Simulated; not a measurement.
# NaTi4Pd: what a guessed cell relaxes into

Where does this trial cell of NaTi4Pd go when cell and atoms are let free?

Program: an electronic-structure code. Level of theory: DFT PBE, scalar-relativistic, plane waves, PAW. These are calculated values, not measurements.

**1. The starting structure**

The structure is cubic, space group F-43m (No. 216). The conventional cell has a = 7.020 Å, b = 7.020 Å, c = 7.020 Å, α = 90.00°, β = 90.00°, γ = 90.00°. Around Na (site symmetry -43m) lie 12 Ti at 2.91 Å and 4 Pd at 3.04 Å. Ti (site symmetry 3m) is surrounded by 6 Ti at 2.46 to 2.51 Å. Around Pd (site symmetry -43m) lie 12 Ti at 2.91 Å and 4 Na at 3.04 Å.

Coordinates:

```
Na Ti Pd
1.0
     0.00000    3.50996    3.50996
     3.50996    0.00000    3.50996
     3.50996    3.50996    0.00000
Na Ti Pd
1 4 1
Direct
  0.50000 0.50000 0.50000
  0.87617 0.37148 0.87617
  0.87617 0.87617 0.37148
  0.87617 0.87617 0.87617
  0.37148 0.87617 0.87617
  0.25000 0.25000 0.25000
```

Recipe of the guess: species swapped into a database cell of DyCdNi4 (F-43m, No. 216), with Na on the Dy sites, Pd on the Cd sites and Ti on the Ni sites. Its size is a rough estimate.

**2. The guess as it stands, on a coarse mesh**

The input, input.yaml:

```yaml
crystal:
  lattice:
    - [0.0, 3.50995767, 3.50995767]
    - [3.50995767, 0.0, 3.50995767]
    - [3.50995767, 3.50995767, 0.0]
  atoms:
    - { symbol: Na, position: [0.5, 0.5, 0.5] }
    - { symbol: Ti, position: [0.87617178, 0.37148467, 0.87617178] }
    - { symbol: Ti, position: [0.87617178, 0.87617178, 0.37148467] }
    - { symbol: Ti, position: [0.87617178, 0.87617178, 0.87617178] }
    - { symbol: Ti, position: [0.37148467, 0.87617178, 0.87617178] }
    - { symbol: Pd, position: [0.25, 0.25, 0.25] }
basis:
  ecutwfc: 420
kpoints:
  mp_grid: { grid: [4, 4, 4] }
hamiltonian:
  xc: pbe
scf:
  occupations: { method: gaussian, width: 0.1 }
  lower_state_search: "off"
output:
  forces: true
  stress: true
  eigenvalues: true
```

Launch:

```bash
dft run input.yaml --threads 1 --pin off --max-ram 2048MiB --backend cpu --events-out ev --progress --plain --runs-dir out
```

Log, shortened:

```text
[...]
SCF converged after 8 iterations
Free energy (F): -18453.919136 eV
[...]
E sigma→0 (E₀):  -18453.893479 eV
Entropy (-TS):   -0.051313 eV (-8.552 meV/atom)
Fermi energy:    15.420164 eV
[...]
--- Forces (eV/Å), atoms counted from 1 ---
  atom   1  Na    -0.00000000     0.00000000     0.00000000
  atom   2  Ti    -0.15192515     0.15192515    -0.15192515
  atom   3  Ti    -0.15192515    -0.15192515     0.15192515
  atom   4  Ti     0.15192515     0.15192515     0.15192515
  atom   5  Ti     0.15192515    -0.15192515    -0.15192515
  atom   6  Pd    -0.00000000     0.00000000     0.00000000
[...]
--- Stress (GPa, compression-positive) ---
       26.273605      -0.000000      -0.000000
       -0.000000      26.273605      -0.000000
       -0.000000      -0.000000      26.273605
  P = ⅓ Tr σ = 26.2736 GPa (262.736 kbar)
--- Band table (eV; the first three rows and the last of 8) ---
[...]
```

It took 6.2 s on 1 thread of Arm Neoverse N1, shared host; peak memory 0.39 GiB.

Read-out: pressure 26.3 GPa, largest force 0.26 eV/Å, gap on this mesh none (metal). A cheap, loose relaxation comes first.

**3. A loose first relaxation**

Edit input.yaml of step 2 so:

```diff
@@ -25 +25,6 @@
   eigenvalues: true
+relax:
+  adjacent_minimum: "off"
+  f_tol: 0.04
+  max_steps: 70
+  cell: { stress_tol: 0.4 }
```

Launch:

```bash
dft run input.yaml --threads 1 --pin off --max-ram 2048MiB --backend cpu --events-out ev --progress --plain --runs-dir out
```

Log:

```text
Warning: RAYON_NUM_THREADS=1 ignored (pool sized by the plan → 1); use --threads N
Engine: dft, aarch64-unknown-linux-gnu
Pseudopotentials: kind: paw
Pseudopotential: Na, paw, valence charge 9, recommended cutoff 420 eV (normal), Na.paw
Pseudopotential: Ti, paw, valence charge 12, recommended cutoff 420 eV (normal), Ti.paw
Pseudopotential: Pd, paw, valence charge 18, recommended cutoff 420 eV (normal), Pd.paw
Functional definition: PBE
  parameter kappa = 0.804
  parameter beta = 0.06672455060314922
  exchange = pbe_x(kappa = kappa, mu = beta*pi^2/3)
  correlation = pbe_c(beta = beta)
Crystal: 6 atoms, lattice volume = 86.484 Å³
Basis set: ecut = 420 eV, 1687 PW (Γ), exchange–correlation on 72×72×72 points (8 copies of the dense FFT grid, shifted against one another)
Bands: 45, of which v1, the nominal top of the filled ones, is band 38 counted from 1 (37 counted from 0)
Symmetry: 24 space group operations
Space group: F-43m (ITA 216), of the structure as read, at distance tolerance 4.4e-5 Å
k-points: 8 of 64 (time reversal used)
Non-local potential: Na, projectors of the file, l = 0: 3, l = 1: 2, l = 2: 1
Non-local potential: Ti, projectors of the file, l = 0: 3, l = 1: 2, l = 2: 3, l = 3: 1
Non-local potential: Pd, projectors of the file, l = 0: 2, l = 1: 2, l = 2: 2, l = 3: 1
PAW form: soft (Blöchl's): semilocal exchange-correlation on the pseudo side does not see the compensation charge
PAW one-centre angular grid: Na, 110 points (default); XC on 64 Gauss nodes
PAW one-centre angular grid: Ti, 590 points (default); XC on 64 Gauss nodes
PAW one-centre angular grid: Pd, 590 points (default); XC on 64 Gauss nodes
Initial density: superposition of atomic densities (neutral atoms: chi_scale 0, normalization atom), corrected by the library's trained network
Initial wavefunctions: pseudopotential atomic-orbital guess
Functional: x = pbe(κ = 0.804, μ = 0.2195149727645171), c = pbe(β = 0.06672455060314922)
SCF iter   1: F=—  HF=-18453.940049 eV  |F-HF|=—  |Δ(HF+E_count)|=         —  Δρ=1.01e-2  dr2=1.37e-1  ethr=1.77e-3  ⟨swp⟩=5.5  Hψ=1232  notcnv=0
preconditioner: auto → Kerker (q_TF=auto, 2.664 Å⁻¹)  [metal: Δε(μ)=0.039 eV  Ē_g=3.708 eV  σ=0.100 eV  W_gap=0.22  n_scr=26 (ndim 8)  ℏωp=20.7 eV  f_vac=0.000  D(μ)=10.22/eV (n_scr^D=136)]
SCF iter   2: F=—  HF=-18453.926244 eV  |F-HF|=—  |Δ(HF+E_count)|=   1.38e-2  Δρ=5.99e-3  dr2=5.11e-2  ethr=1.83e-4  ⟨swp⟩=1.0  Hψ=424  notcnv=0
SCF iter   3: F=—  HF=-18453.919360 eV  |F-HF|=—  |Δ(HF+E_count)|=   6.88e-3  Δρ=1.07e-3  dr2=1.44e-3  ethr=6.82e-5  ⟨swp⟩=2.0  Hψ=451  notcnv=0
SCF iter   4: F=—  HF=-18453.919165 eV  |F-HF|=—  |Δ(HF+E_count)|=   1.95e-4  Δρ=3.37e-4  dr2=1.41e-4  ethr=1.91e-6  ⟨swp⟩=2.5  Hψ=589  notcnv=0
SCF iter   5: F=—  HF=-18453.919127 eV  |F-HF|=—  |Δ(HF+E_count)|=   3.78e-5  Δρ=1.11e-4  dr2=2.25e-5  ethr=1.88e-7  ⟨swp⟩=2.0  Hψ=600  notcnv=0
SCF iter   6: F=—  HF=-18453.919137 eV  |F-HF|=—  |Δ(HF+E_count)|=   9.73e-6  Δρ=4.46e-5  dr2=3.36e-6  ethr=3.00e-8  ⟨swp⟩=2.0  Hψ=446  notcnv=0
SCF iter   7: F=—  HF=-18453.919136 eV  |F-HF|=—  |Δ(HF+E_count)|=   1.24e-6  Δρ=1.36e-5  dr2=1.93e-7  ethr=4.48e-9  ⟨swp⟩=2.0  Hψ=483  notcnv=0
SCF iter   8: F=-18453.919136 eV  HF=-18453.919136 eV  |F-HF|=1.33e-8  |Δ(HF+E_count)|=   3.42e-8  Δρ=5.52e-6  dr2=2.12e-8  ethr=1.33e-10  ⟨swp⟩=9.1  Hψ=1276  notcnv=0
SCF 1 converged in 8 iterations: F = -18453.919136 eV  dr2 = 2.12e-8
relax step   1: F+E_penalty+E_count = -18453.91913563 eV  Δ(F+E_penalty+E_count) = +0.000e0 eV  max|allowed force component| = 1.519e-1 eV/Å  Δτ_max = 0.0000 Å  P = +26.274 GPa  Ω = 86.484 Å³  (8 SCF iters, dr2 threshold 1.00e-7 eV, accepted)
Crystal: 6 atoms, lattice volume = 99.759 Å³
Basis set: ecut = 420 eV, 1917 PW (Γ), exchange–correlation on 72×72×72 points (8 copies of the dense FFT grid, shifted against one another)
Initial density: handed on by an earlier stage of this run
Initial wavefunctions: those handed on with the density
SCF iter   1: F=—  HF=-18456.301136 eV  |F-HF|=—  |Δ(HF+E_count)|=         —  Δρ=5.47e-2  dr2=6.96e0  ethr=3.10e-3  ⟨swp⟩=8.8  Hψ=1429  notcnv=0
preconditioner: auto → Kerker (q_TF=auto, 2.602 Å⁻¹)  [metal: Δε(μ)=0.043 eV  Ē_g=3.766 eV  σ=0.100 eV  W_gap=0.24  n_scr=26 (ndim 8)  ℏωp=19.3 eV  f_vac=0.000  D(μ)=10.66/eV (n_scr^D=136)]
SCF iter   2: F=—  HF=-18455.436007 eV  |F-HF|=—  |Δ(HF+E_count)|=   8.65e-1  Δρ=1.87e-2  dr2=1.13e0  ethr=3.10e-3  ⟨swp⟩=2.0  Hψ=572  notcnv=0  defer=12
SCF iter   3: F=—  HF=-18455.252016 eV  |F-HF|=—  |Δ(HF+E_count)|=   1.84e-1  Δρ=6.74e-3  dr2=9.19e-2  ethr=1.50e-3  ⟨swp⟩=2.0  Hψ=460  notcnv=0  defer=12
SCF iter   4: F=—  HF=-18455.230506 eV  |F-HF|=—  |Δ(HF+E_count)|=   2.15e-2  Δρ=1.44e-3  dr2=5.19e-3  ethr=1.23e-4  ⟨swp⟩=2.0  Hψ=640  notcnv=0  defer=12
SCF iter   5: F=—  HF=-18455.229670 eV  |F-HF|=—  |Δ(HF+E_count)|=   8.36e-4  Δρ=7.92e-4  dr2=1.12e-3  ethr=6.92e-6  ⟨swp⟩=2.0  Hψ=454  notcnv=0  defer=12
SCF iter   6: F=—  HF=-18455.229508 eV  |F-HF|=—  |Δ(HF+E_count)|=   1.62e-4  Δρ=2.78e-4  dr2=1.64e-4  ethr=1.49e-6  ⟨swp⟩=2.0  Hψ=450  notcnv=0  defer=12
SCF iter   7: F=—  HF=-18455.229484 eV  |F-HF|=—  |Δ(HF+E_count)|=   2.49e-5  Δρ=6.68e-5  dr2=7.78e-6  ethr=2.19e-7  ⟨swp⟩=2.0  Hψ=462  notcnv=0  defer=12
SCF iter   8: F=—  HF=-18455.229481 eV  |F-HF|=—  |Δ(HF+E_count)|=   2.70e-6  Δρ=3.40e-5  dr2=2.68e-6  ethr=1.04e-8  ⟨swp⟩=2.1  Hψ=522  notcnv=0  defer=12
SCF iter   9: F=-18455.229480 eV  HF=-18455.229480 eV  |F-HF|=8.87e-9  |Δ(HF+E_count)|=   4.70e-7  Δρ=4.38e-6  dr2=2.20e-8  ethr=8.00e-10  ⟨swp⟩=8.1  Hψ=1500  notcnv=0
SCF 2 converged in 9 iterations: F = -18455.229480 eV  dr2 = 2.20e-8
relax step   2: F+E_penalty+E_count = -18455.22948039 eV  Δ(F+E_penalty+E_count) = -1.310e0 eV  max|allowed force component| = 2.396e-2 eV/Å  Δτ_max = 0.0112 Å  P = +7.263 GPa  Ω = 99.759 Å³  energy of the carried Pulay correction = -2.926e-3 eV  (9 SCF iters, dr2 threshold 6.00e-7 eV, accepted)
Crystal: 6 atoms, lattice volume = 105.922 Å³
Basis set: ecut = 420 eV, 2085 PW (Γ), exchange–correlation on 72×72×72 points (8 copies of the dense FFT grid, shifted against one another)
iter 1 solved again at ethr=1.92e-3 eV; its pass at ethr=3.10e-3 eV (dr2=1.44e0 eV) is discarded
SCF iter   1: F=—  HF=-18455.574597 eV  |F-HF|=—  |Δ(HF+E_count)|=         —  Δρ=2.43e-2  dr2=1.44e0  ethr=1.92e-3  ⟨swp⟩=1.0  Hψ=1716  notcnv=0
preconditioner: auto → Kerker (q_TF=auto, 2.576 Å⁻¹)  [metal: Δε(μ)=0.041 eV  Ē_g=3.187 eV  σ=0.100 eV  W_gap=0.22  n_scr=26 (ndim 8)  ℏωp=18.7 eV  f_vac=0.000  D(μ)=10.54/eV (n_scr^D=136)]
SCF iter   2: F=—  HF=-18455.427436 eV  |F-HF|=—  |Δ(HF+E_count)|=   1.47e-1  Δρ=8.12e-3  dr2=2.29e-1  ethr=1.92e-3  ⟨swp⟩=2.1  Hψ=491  notcnv=0
SCF iter   3: F=—  HF=-18455.395585 eV  |F-HF|=—  |Δ(HF+E_count)|=   3.19e-2  Δρ=2.42e-3  dr2=1.69e-2  ethr=3.05e-4  ⟨swp⟩=1.0  Hψ=424  notcnv=0
SCF iter   4: F=—  HF=-18455.392568 eV  |F-HF|=—  |Δ(HF+E_count)|=   3.02e-3  Δρ=4.95e-4  dr2=2.75e-4  ethr=2.26e-5  ⟨swp⟩=2.0  Hψ=455  notcnv=0
SCF iter   5: F=—  HF=-18455.392529 eV  |F-HF|=—  |Δ(HF+E_count)|=   3.84e-5  Δρ=1.42e-4  dr2=4.12e-5  ethr=3.67e-7  ⟨swp⟩=2.2  Hψ=499  notcnv=0
SCF iter   6: F=—  HF=-18455.392522 eV  |F-HF|=—  |Δ(HF+E_count)|=   7.35e-6  Δρ=4.91e-5  dr2=5.80e-6  ethr=5.49e-8  ⟨swp⟩=2.0  Hψ=449  notcnv=0
SCF iter   7: F=-18455.392520 eV  HF=-18455.392521 eV  |F-HF|=1.64e-7  |Δ(HF+E_count)|=   1.50e-6  Δρ=1.63e-5  dr2=3.14e-7  ethr=8.00e-10  ⟨swp⟩=7.5  Hψ=1654  notcnv=0
SCF 3 converged in 7 iterations: F = -18455.392520 eV  dr2 = 3.14e-7
relax step   3: F+E_penalty+E_count = -18455.39252048 eV  Δ(F+E_penalty+E_count) = -1.630e-1 eV  max|allowed force component| = 3.083e-2 eV/Å  Δτ_max = 0.0016 Å  P = +1.518 GPa  Ω = 105.922 Å³  energy of the carried Pulay correction = -4.148e-3 eV  (7 SCF iters, dr2 threshold 6.00e-7 eV, accepted)
[... 10 lines left out ...]
relax step   4: F+E_penalty+E_count = -18455.40115149 eV  Δ(F+E_penalty+E_count) = -8.631e-3 eV  max|allowed force component| = 1.707e-2 eV/Å  Δτ_max = 0.0010 Å  P = +0.107 GPa  Ω = 107.671 Å³  energy of the carried Pulay correction = -4.481e-3 eV  (6 SCF iters, dr2 threshold 6.00e-7 eV, accepted)
[... 11 lines left out ...]
relax step   5: F+E_penalty+E_count = -18455.41819649 eV  Δ(F+E_penalty+E_count) = -1.705e-2 eV  max|allowed force component| = 1.721e-2 eV/Å  Δτ_max = 0.0000 Å  P = +0.543 GPa  Ω = 107.671 Å³  stress off target by 5.43e-1 GPa  SCF on the basis re-selected at this cell (its energy is not comparable with the rows above)  (7 SCF iters)
[... 12 lines left out ...]
relax step   6: F+E_penalty+E_count = -18455.41948049 eV  Δ(F+E_penalty+E_count) = -1.284e-3 eV  max|allowed force component| = 5.813e-3 eV/Å  Δτ_max = 0.0010 Å  P = +0.060 GPa  Ω = 108.360 Å³  energy of the carried Pulay correction = -9.276e-5 eV  (6 SCF iters, dr2 threshold 6.00e-7 eV, accepted)
iter 1 solved again at ethr=7.76e-8 eV; its pass at ethr=3.10e-3 eV (dr2=5.82e-5 eV) is discarded
SCF iter   1: F=—  HF=-18455.419558 eV  |F-HF|=—  |Δ(HF+E_count)|=         —  Δρ=8.19e-6  dr2=7.04e-8  ethr=7.76e-8  ⟨swp⟩=3.1  Hψ=2123  notcnv=0
preconditioner: auto → Kerker (q_TF=auto, 2.566 Å⁻¹)  [metal: Δε(μ)=0.011 eV  Ē_g=2.889 eV  σ=0.100 eV  W_gap=0.06  n_scr=26 (ndim 8)  ℏωp=18.5 eV  f_vac=0.000  D(μ)=11.64/eV (n_scr^D=168)]
SCF iter   2: F=—  HF=-18455.419549 eV  |F-HF|=—  |Δ(HF+E_count)|=   8.50e-6  Δρ=4.49e-6  dr2=2.69e-8  ethr=9.39e-11  ⟨swp⟩=2.0  Hψ=648  notcnv=0
SCF iter   3: F=—  HF=-18455.419549 eV  |F-HF|=—  |Δ(HF+E_count)|=   3.95e-9  Δρ=1.85e-6  dr2=8.84e-9  ethr=3.58e-11  ⟨swp⟩=1.4  Hψ=363  notcnv=0
iter 4 did not close the SCF: its close was put off for the readings that it lacked (scf_convergence_deferred on its scf_iter line)
SCF iter   4: F=-18455.419549 eV  HF=-18455.419549 eV  |F-HF|=3.93e-10  |Δ(HF+E_count)|=   2.94e-9  Δρ=6.16e-7  dr2=6.32e-10  ethr=1.18e-11  ⟨swp⟩=2.0  Hψ=486  notcnv=0
iter 5 did not close the SCF: its close was put off for the readings that it lacked (scf_convergence_deferred on its scf_iter line)
SCF iter   5: F=-18455.419549 eV  HF=-18455.419549 eV  |F-HF|=7.28e-12  |Δ(HF+E_count)|=  1.46e-10  Δρ=1.46e-7  dr2=1.80e-11  ethr=1.00e-12  ⟨swp⟩=2.0  Hψ=474  notcnv=0
SCF iter   6: F=-18455.419549 eV  HF=-18455.419549 eV  |F-HF|=3.64e-12  |Δ(HF+E_count)|=  3.64e-12  Δρ=4.71e-8  dr2=2.16e-12  ethr=1.00e-12  ⟨swp⟩=1.6  Hψ=793  notcnv=0
SCF 7 converged in 6 iterations: F = -18455.419549 eV  dr2 = 2.16e-12
relax step   7: F+E_penalty+E_count = -18455.41954903 eV  Δ(F+E_penalty+E_count) = -6.854e-5 eV  max|allowed force component| = 5.773e-3 eV/Å  Δτ_max = 0.0000 Å  P = +0.056 GPa  Ω = 108.360 Å³  stress off target by 5.59e-2 GPa  SCF on the basis re-selected at this cell (its energy is not comparable with the rows above)  (6 SCF iters)
basis re-selected at this cell: Δ(F+E_penalty+E_count) = -6.854e-5 eV, ΔP = -0.004 GPa vs the last step (what re-selecting the basis moved, of the pressure what is left beyond the Pulay correction that the steps carried, after the strain that the cell walked since its last selection, with what the two solves' SCF thresholds leave and, on support functions, any second-order correction that the steps lacked; it is no measure of the basis error at this ecutwfc). This SCF's stress stands 5.59e-2 GPa from its target on what of the cell is left free (relax.cell.stress_tol is 4.00e-1 GPa) and its largest allowed force component is 5.77e-3 eV/Å (relax.f_tol is 4.00e-2 eV/Å): within both
SCF converged after 6 iterations
Free energy (F): -18455.419549 eV
Harris-Foulkes:  -18455.419549 eV  (|F-HF|=3.64e-12)
Internal energy: -18455.361327 eV  (E = F + TS)
E sigma→0 (E₀):  -18455.390438 eV
Entropy (-TS):   -0.058222 eV (-9.704 meV/atom)
Fermi energy:    11.747628 eV
--- Per-component energies (eV) ---
  E_band       = -1111.008497
  E_kinetic    = 1727.508498
  E_local      = -7029.385133  (includes V_loc(G=0)·N_el)
  E_nonlocal   = 370.441410
  E_hartree    = 2812.932096
  E_xc         = -596.611564
  E_vxc        = -748.233826  (∫ρ·V_xc dr)
  E_paw        = -8206.355392  (= ΣΔE_a)
  E_vpaw       = -1057.204294  (= ΣTr[D̂ρ^β])
  E_aug_tail   = 0.000652  (compensation charges beyond the density's cutoff)
  E_ewald      = -7533.891895
  E_smearing   = -0.058222  (= −TS)
  E_closure    = 0.000000  (closes the sum)
  Σ components = -18455.419549   (vs F -18455.419549, Δ=0.00e0)
--- Forces (eV/Å), atoms counted from 1 ---
  atom   1  Na    -0.00000000     0.00000000     0.00000000
  atom   2  Ti     0.00577291    -0.00577291     0.00577291
  atom   3  Ti     0.00577291     0.00577291    -0.00577291
  atom   4  Ti    -0.00577291    -0.00577291    -0.00577291
  atom   5  Ti    -0.00577291     0.00577291     0.00577291
  atom   6  Pd    -0.00000000     0.00000000     0.00000000
  max |Σ_I F_I| component: 8.44e-17 eV/Å
--- Stress (GPa, compression-positive) ---
        0.055914       0.000000      -0.000000
        0.000000       0.055914       0.000000
       -0.000000       0.000000       0.055914
  P = ⅓ Tr σ = 0.0559 GPa (0.559 kbar)
--- Band table (eV; the first three rows and the last of 8) ---
  k-point 0: bands = ["-72.5515", "-44.7817", "-44.5685", "-44.5685", "-44.5685", "-39.1924", "-38.2340", "-38.2340", "-38.2340", "-21.6135", "-21.2647", "-21.2647", "-21.2647", "-21.1501", "-21.1501", "-20.7431", "-20.7431", "-20.7431", "-20.4156", "-20.4156", "-20.4156", "-11.1402", "-11.1402", "-11.1402", "6.1943", "8.8830", "8.9961", "8.9961", "8.9961", "9.2479", "9.2479", "10.3728", "10.3728", "10.3728", "11.0291", "11.0291", "11.0291", "11.5679", "11.5679", "14.3909", "14.3909", "14.3909", "14.4262", "14.4687", "14.4687"]
  k-point 1: bands = ["-72.5515", "-44.7606", "-44.5904", "-44.5686", "-44.5686", "-39.1925", "-38.2340", "-38.2340", "-38.2339", "-21.5190", "-21.2282", "-21.2282", "-21.2243", "-21.1172", "-21.1172", "-20.8006", "-20.8006", "-20.7430", "-20.5653", "-20.4320", "-20.4320", "-11.1409", "-11.1400", "-11.1400", "6.7555", "8.8258", "8.9860", "8.9860", "9.2314", "9.2314", "9.2420", "10.2211", "10.7119", "10.7119", "10.8351", "11.2619", "11.2619", "11.7722", "11.7722", "13.1306", "13.3623", "13.3819", "13.3819", "14.1244", "14.1244"]
  k-point 2: bands = ["-72.5515", "-44.7317", "-44.6201", "-44.5686", "-44.5686", "-39.1925", "-38.2340", "-38.2340", "-38.2338", "-21.4350", "-21.2072", "-21.2072", "-21.0762", "-21.0092", "-21.0092", "-20.9201", "-20.9201", "-20.8120", "-20.7429", "-20.4459", "-20.4459", "-11.1415", "-11.1399", "-11.1399", "7.9219", "8.4336", "8.9640", "8.9848", "8.9848", "9.2028", "9.2028", "10.2070", "10.9913", "11.1680", "11.1680", "11.6890", "11.6890", "12.0089", "12.0089", "12.0248", "12.6067", "12.7882", "12.7882", "13.3131", "13.3131"]
  k-point 7: bands = ["-72.5515", "-44.6957", "-44.6566", "-44.5687", "-44.5687", "-39.1925", "-38.2340", "-38.2339", "-38.2339", "-21.2424", "-21.1986", "-21.1641", "-21.1473", "-21.0194", "-20.9998", "-20.9431", "-20.9101", "-20.8185", "-20.7989", "-20.5032", "-20.5014", "-11.1409", "-11.1403", "-11.1402", "8.6112", "8.8063", "8.8479", "8.8772", "9.1737", "9.1779", "10.0071", "10.0360", "10.1457", "11.1384", "11.4330", "11.4800", "11.4981", "11.7451", "12.0100", "12.2899", "12.3985", "12.5409", "12.8643", "13.0716", "13.6149"]
--- Relaxed structure (5 steps of the walk, 5 accepted, 2 SCFs on fresh bases) ---
  F+E_penalty+E_count = -18455.41954903 eV   max|allowed force component| = 5.773e-3 eV/Å   (the final SCF, on the basis selected at the relaxed cell)
  cell:  # Å, volume = 108.3598 Å³
    - [6.209984665091502e-34, 3.783955810906985, 3.783955810906985]
    - [3.783955810906985, 4.35017387308461e-33, 3.783955810906985]
    - [3.783955810906985, 3.783955810906985, 3.706883153931542e-33]
  atoms:
    - { symbol: Na, position: [0.49999999999999994, 0.49999999999999994, 0.49999999999999994] }
    - { symbol: Ti, position: [0.8770610404207175, 0.36881687873784696, 0.8770610404207175] }
    - { symbol: Ti, position: [0.8770610404207175, 0.8770610404207175, 0.36881687873784696] }
    - { symbol: Ti, position: [0.8770610404207175, 0.8770610404207175, 0.8770610404207175] }
    - { symbol: Ti, position: [0.36881687873784696, 0.8770610404207175, 0.8770610404207175] }
    - { symbol: Pd, position: [0.24999999999999992, 0.24999999999999992, 0.24999999999999992] }
```

Wall time 50 s (1 thread of Arm Neoverse N1, shared host); peak memory 0.42 GiB.

The steps of the relaxation:

```csv
step,energy from step 1 (eV/cell),largest force component (eV/Å),pressure (GPa),volume (Å³)
1,0.0000,0.1519,26.27,86.48
2,-1.3103,0.0240,7.26,99.76
3,-1.4734,0.0308,1.52,105.92
4,-1.4820,0.0171,0.11,107.67
5,-1.4991,0.0172,0.54,107.67
6,-1.5003,0.0058,0.06,108.36
7,-1.5004,0.0058,0.06,108.36
```

Step 1 is the start. Steps 5, 7 each repeat the geometry before them on a plane-wave basis chosen anew, so the energy can jump there without any move.

Lengths and angles in the start's conventional setting:

|  | before | after | change |
| --- | --- | --- | --- |
| a (Å) | 7.020 | 7.568 | +7.8 % |
| b (Å) | 7.020 | 7.568 | +7.8 % |
| c (Å) | 7.020 | 7.568 | +7.8 % |
| volume (Å³/atom) | 14.41 | 18.06 | +25.3 % |
| shortest distance (Å) | 2.459 | 2.632 | +7.0 % |
| space group (0.01 Å) | F-43m | F-43m | same |

The run keeps the 24 symmetry operations of the start, so it could not have lowered the symmetry.

(Continued in part 2 of 2.)
